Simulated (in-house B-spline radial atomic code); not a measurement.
**Md⁴⁶⁺: excited configurations**

Wanted: excitation energies of Md⁴⁶⁺ as differences of total energies (ΔSCF).

The numbers are computed with in-house B-spline radial atomic code version 1 (Dirac-Hartree-Fock, average of configuration, Fermi nucleus, basis-set limit), except any that are marked as measured or tabulated.

## (1) The atom as given

```
element       : mendelevium (Z = 101)
charge        : +46
electrons     : 55
configuration : [Kr] 4d10 4f9
Hamiltonian   : Dirac-Coulomb
nucleus       : Fermi, rms radius 5.892 fm
```

The outer shells:

[Kr] 4d10 4f9
```
[Kr] core
4d [↑↓][↑↓][↑↓][↑↓][↑↓]
4f [↑↓][↑↓][↑ ][↑ ][↑ ][↑ ][↑ ]
```

The boxes draw the filling by Hund's rule, which heavy ions in jj coupling don't follow; these runs average over all states of the configuration.

Input settings:

```ini
Z = 101
electrons = 55.0
configuration = [Kr] 4d10 4f9
hamiltonian = dirac
method = hf
spin_polarised = False
nucleus = fermi
rms_radius = 5.892056891708521
mass_number = 258
atomic_mass = 258.098433634
speed_of_light = 137.035999084
```

The reference is known from an earlier run: -34506.156811 hartree in all. Up to eight levels, counted from the top:

| orbital | occupation | energy (eV) | <r> (bohr) |
| --- | --- | --- | --- |
| 3d5/2 | 6 | -6573.41 | 0.1246 |
| 4s1/2 | 2 | -3835.19 | 0.2676 |
| 4p1/2 | 2 | -3633.71 | 0.2636 |
| 4p3/2 | 4 | -3195.44 | 0.2967 |
| 4d3/2 | 4 | -2881.05 | 0.2871 |
| 4d5/2 | 6 | -2800.35 | 0.2963 |
| 4f5/2 | 3.85714 | -2413.07 | 0.2717 |
| 4f7/2 | 5.14286 | -2389.62 | 0.2759 |

## (2) Configuration [Kr] 4d10 4f8 8p1

Settings: those of step 1 with these lines changed.

```diff
@@ -2,3 +2,3 @@
 electrons = 55.0
-configuration = [Kr] 4d10 4f9
+configuration = [Kr] 4d10 4f8 8p1
 hamiltonian = dirac
```

The program writes no log. Results of the run, from its result record (rounded, main fields):

```text
status: converged
iterations: 8
energy [hartree]: {"total": -34439.9120321, "kinetic": 44947.1952209, "nuclear": -87199.4931814, "coulomb": 8278.86299993, "exact_exchange": -466.477071541}
breit [hartree]: {"gaunt": 58.34058, "retardation": -6.0207, "frequency_dependence": -1.57611}
qed [hartree]: {"self_energy": 51.4276, "uehling": -14.98675, "wichmann_kroll": 0.878383}
recoil [hartree]: 0.04032074
total_with_corrections [hartree]: -34351.8087057
orbitals [hartree, bohr; first row names the columns]:
  - ["name", "occ", "eps", "<r>"]
  - ["1s1/2", 2.0, -5464.7594, 0.011811]
  - ["2s1/2", 2.0, -1125.9502, 0.048627]
  - ["2p1/2", 2.0, -1091.1706, 0.038819]
  - ["2p3/2", 4.0, -864.4958, 0.050309]
  - ["3s1/2", 2.0, -349.1039, 0.12678]
  - ["3p1/2", 2.0, -333.25301, 0.11842]
  - ["3p3/2", 4.0, -278.79087, 0.13848]
  - ["3d3/2", 4.0, -254.58137, 0.11882]
  - ["3d5/2", 6.0, -244.24853, 0.12456]
  - ["4s1/2", 2.0, -143.1329, 0.26676]
  - ["4p1/2", 2.0, -135.73295, 0.26272]
  - ["4p3/2", 4.0, -119.48166, 0.29541]
  - ["4d3/2", 4.0, -107.94215, 0.28557]
  - ["4d5/2", 6.0, -104.9405, 0.29472]
  - ["4f5/2", 3.4286, -90.901647, 0.2696]
  - ["4f7/2", 4.5714, -90.024658, 0.27369]
  - ["8p1/2", 0.33333, -22.536125, 1.5481]
  - ["8p3/2", 0.66667, -21.45372, 1.627]
sum_r [bohr^k]: {"-1": 863.6833, "1": 11.59413, "2": 5.573088}
energy_minus_base [hartree]: 66.2447791
energy_minus_base_with_corrections [hartree]: 66.2362279
```

Run time: 0.85 s. Hardware: 1 thread, shared host.

energy_minus_base is the energy less that of the reference run.

## (3) Configuration [Kr] 4d9 4f9 7f1

Settings: those of step 2 with these lines changed.

```diff
@@ -2,3 +2,3 @@
 electrons = 55.0
-configuration = [Kr] 4d10 4f8 8p1
+configuration = [Kr] 4d9 4f9 7f1
 hamiltonian = dirac
```

From the record:

```text
status: converged
iterations: 8
energy [hartree]: {"total": -34427.2890547, "kinetic": 44929.2046428, "nuclear": -87182.5426782, "coulomb": 8290.70630624, "exact_exchange": -464.657325518}
breit [hartree]: {"gaunt": 58.24352, "retardation": -6.006895, "frequency_dependence": -1.574408}
qed [hartree]: {"self_energy": 51.42231, "uehling": -14.98703, "wichmann_kroll": 0.8783921}
recoil [hartree]: 0.04029678
total_with_corrections [hartree]: -34339.2728741
orbitals [hartree, bohr; first row names the columns]:
  - ["name", "occ", "eps", "<r>"]
  - ["1s1/2", 2.0, -5464.9229, 0.011811]
  - ["2s1/2", 2.0, -1125.9495, 0.04862]
  - ["2p1/2", 2.0, -1091.216, 0.038813]
  - ["2p3/2", 4.0, -864.47602, 0.050299]
  - ["3s1/2", 2.0, -348.7637, 0.12675]
  - ["3p1/2", 2.0, -332.93824, 0.11839]
  - ["3p3/2", 4.0, -278.44761, 0.13845]
  - ["3d3/2", 4.0, -254.27521, 0.11892]
  - ["3d5/2", 6.0, -243.92809, 0.12468]
  - ["4s1/2", 2.0, -142.77171, 0.26689]
  - ["4p1/2", 2.0, -135.34504, 0.26286]
  - ["4p3/2", 4.0, -119.12422, 0.29563]
  - ["4d3/2", 3.6, -107.70468, 0.28563]
  - ["4d5/2", 5.4, -104.71141, 0.29477]
  - ["4f5/2", 3.8571, -90.527846, 0.26995]
  - ["4f7/2", 5.1429, -89.655083, 0.27405]
  - ["7f5/2", 0.42857, -25.184821, 1.2736]
  - ["7f7/2", 0.57143, -25.079525, 1.2797]
sum_r [bohr^k]: {"-1": 863.5155, "1": 11.2573, "2": 4.548605}
energy_minus_base [hartree]: 78.8677564
energy_minus_base_with_corrections [hartree]: 78.7720594
```

Run time: 0.89 s. Hardware: 1 thread, shared host.

## (4) Run with [Kr] 4d9 4f9 5p1

Settings: those of step 3 with these lines changed.

```diff
@@ -2,3 +2,3 @@
 electrons = 55.0
-configuration = [Kr] 4d9 4f9 7f1
+configuration = [Kr] 4d9 4f9 5p1
 hamiltonian = dirac
```

From the record:

```text
status: converged
iterations: 8
energy [hartree]: {"total": -34468.4493214, "kinetic": 44979.4860047, "nuclear": -87334.1172701, "coulomb": 8351.57587729, "exact_exchange": -465.393933259}
breit [hartree]: {"gaunt": 58.33652, "retardation": -6.020673, "frequency_dependence": -1.578665}
qed [hartree]: {"self_energy": 51.43517, "uehling": -14.98851, "wichmann_kroll": 0.878513}
recoil [hartree]: 0.0403138
total_with_corrections [hartree]: -34380.3466548
orbitals [hartree, bohr; first row names the columns]:
  - ["name", "occ", "eps", "<r>"]
  - ["1s1/2", 2.0, -5463.4752, 0.011811]
  - ["2s1/2", 2.0, -1124.6609, 0.048623]
  - ["2p1/2", 2.0, -1089.9016, 0.038815]
  - ["2p3/2", 4.0, -863.19837, 0.050302]
  - ["3s1/2", 2.0, -347.61846, 0.12677]
  - ["3p1/2", 2.0, -331.78791, 0.11841]
  - ["3p3/2", 4.0, -277.31722, 0.13848]
  - ["3d3/2", 4.0, -253.11466, 0.11895]
  - ["3d5/2", 6.0, -242.77445, 0.12471]
  - ["4s1/2", 2.0, -141.75897, 0.26701]
  - ["4p1/2", 2.0, -134.33531, 0.26299]
  - ["4p3/2", 4.0, -118.13969, 0.29591]
  - ["4d3/2", 3.6, -106.69556, 0.28599]
  - ["4d5/2", 5.4, -103.70908, 0.29515]
  - ["4f5/2", 3.8571, -89.501339, 0.2704]
  - ["4f7/2", 5.1429, -88.631004, 0.27451]
  - ["5p1/2", 0.33333, -70.243113, 0.48976]
  - ["5p3/2", 0.66667, -64.321041, 0.53664]
sum_r [bohr^k]: {"-1": 865.0163, "1": 10.51082, "2": 3.01633}
energy_minus_base [hartree]: 37.7074898
energy_minus_base_with_corrections [hartree]: 37.6982788
```

It took 0.81 s on 1 thread, shared host.

## (5) [Kr] 4d9 4f9 8f1

Settings: those of step 4 with these lines changed.

```diff
@@ -2,3 +2,3 @@
 electrons = 55.0
-configuration = [Kr] 4d9 4f9 5p1
+configuration = [Kr] 4d9 4f9 8f1
 hamiltonian = dirac
```

From the record:

```text
status: converged
iterations: 8
energy [hartree]: {"total": -34421.1274229, "kinetic": 44923.082582, "nuclear": -87157.2638157, "coulomb": 8277.65210272, "exact_exchange": -464.598291961}
breit [hartree]: {"gaunt": 58.24172, "retardation": -6.006431, "frequency_dependence": -1.574453}
qed [hartree]: {"self_energy": 51.42259, "uehling": -14.98709, "wichmann_kroll": 0.8783955}
recoil [hartree]: 0.04029144
total_with_corrections [hartree]: -34333.1124034
orbitals [hartree, bohr; first row names the columns]:
  - ["name", "occ", "eps", "<r>"]
  - ["1s1/2", 2.0, -5465.1741, 0.011811]
  - ["2s1/2", 2.0, -1126.2028, 0.04862]
  - ["2p1/2", 2.0, -1091.4688, 0.038813]
  - ["2p3/2", 4.0, -864.7294, 0.050299]
  - ["3s1/2", 2.0, -349.01355, 0.12675]
  - ["3p1/2", 2.0, -333.18861, 0.11839]
  - ["3p3/2", 4.0, -278.69573, 0.13845]
  - ["3d3/2", 4.0, -254.52514, 0.11892]
  - ["3d5/2", 6.0, -244.17755, 0.12468]
  - ["4s1/2", 2.0, -143.00374, 0.26686]
  - ["4p1/2", 2.0, -135.57746, 0.26283]
  - ["4p3/2", 4.0, -119.35223, 0.2956]
  - ["4d3/2", 3.6, -107.93391, 0.28558]
  - ["4d5/2", 5.4, -104.93951, 0.29472]
  - ["4f5/2", 3.8571, -90.759265, 0.26989]
  - ["4f7/2", 5.1429, -89.885987, 0.27399]
  - ["8f5/2", 0.42857, -19.002085, 1.7288]
  - ["8f7/2", 0.57143, -18.932897, 1.7357]
sum_r [bohr^k]: {"-1": 863.2652, "1": 11.71168, "2": 6.087101}
energy_minus_base [hartree]: 85.0293882
energy_minus_base_with_corrections [hartree]: 84.9325302
```

It took 0.96 s on 1 thread, shared host.

Radial density 4πr²n(r) and radial functions P(r) = rR(r):

```csv
r (bohr),4πr²n,4d5/2,4f7/2,8f7/2
0.00143,57.77,0.0002,0.0000,0.0000
0.00222,89.70,0.0005,0.0000,0.0000
0.00345,127.4,0.0018,0.0000,0.0000
0.00535,158.3,0.0062,0.0001,0.0000
0.00831,164.7,0.0203,0.0003,0.0001
0.0129,147.3,0.0627,0.0017,0.0006
0.0200,150.6,0.1781,0.0079,0.0031
0.0311,192.6,0.4477,0.0346,0.0135
0.0482,182.0,0.9117,0.1334,0.0512
0.0749,166.6,1.3109,0.4312,0.1595
0.116,187.0,0.8297,1.0680,0.3561
0.180,113.2,-0.9194,1.8521,0.4311
0.280,117.0,-2.1000,1.9390,-0.0819
0.434,29.20,-1.1800,0.9925,-0.4945
0.674,0.8803,-0.1687,0.1696,0.5547
1.05,0.2780,-0.0033,0.0049,-0.5188
1.62,0.2740,0.0000,0.0000,0.5132
2.52,0.2496,0.0000,0.0000,0.5037
3.91,3.489e-05,0.0000,0.0000,0.0060
6.07,3.396e-09,0.0000,0.0000,-0.0001
```

Clear maxima of the radial density (full grid of the record): 0.0067, 0.039, 0.093, 0.23, 1.3, 2.0 bohr.

X-ray form factor of the spherical density:

```csv
sinθ/λ (1/Å),f (electrons)
0,55.000
0.1,54.575
0.2,53.533
0.3,52.279
0.4,50.950
0.6,47.549
0.8,43.199
1,38.584
1.4,29.660
1.8,22.821
2.5,16.182
4,10.358
6,5.961
```

## (6) Run with [Kr] 4d9 4f9 7g1

Settings: those of step 5 with these lines changed.

```diff
@@ -2,3 +2,3 @@
 electrons = 55.0
-configuration = [Kr] 4d9 4f9 8f1
+configuration = [Kr] 4d9 4f9 7g1
 hamiltonian = dirac
```

From the record:

```text
status: converged
iterations: 8
energy [hartree]: {"total": -34425.6107696, "kinetic": 44927.5304378, "nuclear": -87178.3816509, "coulomb": 8289.8989971, "exact_exchange": -464.658553635}
breit [hartree]: {"gaunt": 58.23887, "retardation": -6.005901, "frequency_dependence": -1.574468}
qed [hartree]: {"self_energy": 51.42273, "uehling": -14.98713, "wichmann_kroll": 0.8783976}
recoil [hartree]: 0.0403067
total_with_corrections [hartree]: -34337.597961
orbitals [hartree, bohr; first row names the columns]:
  - ["name", "occ", "eps", "<r>"]
  - ["1s1/2", 2.0, -5464.9655, 0.011811]
  - ["2s1/2", 2.0, -1125.9946, 0.04862]
  - ["2p1/2", 2.0, -1091.2607, 0.038813]
  - ["2p3/2", 4.0, -864.52107, 0.050298]
  - ["3s1/2", 2.0, -348.7915, 0.12675]
  - ["3p1/2", 2.0, -332.96823, 0.11838]
  - ["3p3/2", 4.0, -278.47037, 0.13844]
  - ["3d3/2", 4.0, -254.30434, 0.11891]
  - ["3d5/2", 6.0, -243.95552, 0.12467]
  - ["4s1/2", 2.0, -142.76608, 0.26687]
  - ["4p1/2", 2.0, -135.3404, 0.26284]
  - ["4p3/2", 4.0, -119.11716, 0.29562]
  - ["4d3/2", 3.6, -107.69957, 0.2856]
  - ["4d5/2", 5.4, -104.70574, 0.29475]
  - ["4f5/2", 3.8571, -90.525223, 0.26992]
  - ["4f7/2", 5.1429, -89.651897, 0.27402]
  - ["7g7/2", 0.44444, -23.465185, 1.281]
  - ["7g9/2", 0.55556, -23.430817, 1.2836]
sum_r [bohr^k]: {"-1": 863.4743, "1": 11.26195, "2": 4.574923}
energy_minus_base [hartree]: 80.5460415
energy_minus_base_with_corrections [hartree]: 80.4469726
```

Run time: 1 s. Hardware: 1 thread, shared host.

## (7) The excitation energies

| net move | configuration | energy above the reference (eV) | with Breit, QED, recoil (eV) | largest <r> (bohr) |
| --- | --- | --- | --- | --- |
| 4d → 5p | [Kr] 4d9 4f9 5p1 | 1026.07 | 1025.82 | 0.537 |
| 4f → 8p | [Kr] 4d10 4f8 8p1 | 1802.61 | 1802.38 | 1.63 |
| 4d → 7f | [Kr] 4d9 4f9 7f1 | 2146.10 | 2143.50 | 1.28 |
| 4d → 7g | [Kr] 4d9 4f9 7g1 | 2191.77 | 2189.07 | 1.28 |
| 4d → 8f | [Kr] 4d9 4f9 8f1 | 2313.77 | 2311.13 | 1.74 |

Quantum defects of the promoted electron, δ = n − ζ/√(−2ε) with ζ = 47 and ε its orbital energy in hartree:

| promotion | δ |
| --- | --- |
| 4d → 5p | 0.918 |
| 4f → 8p | 0.884 |
| 4d → 7f | 0.370 |
| 4d → 7g | 0.136 |
| 4d → 8f | 0.368 |

**Reading.** The lowest of them is 4d → 5p at 1026.07 eV and the highest 4d → 8f at 2313.77 eV. Two partly filled shells share a symmetry and can mix in the average, which may lower the energy, for: 4d → 7f; 4d → 8f. These are averages over configurations, without correlation, not spectroscopic levels.
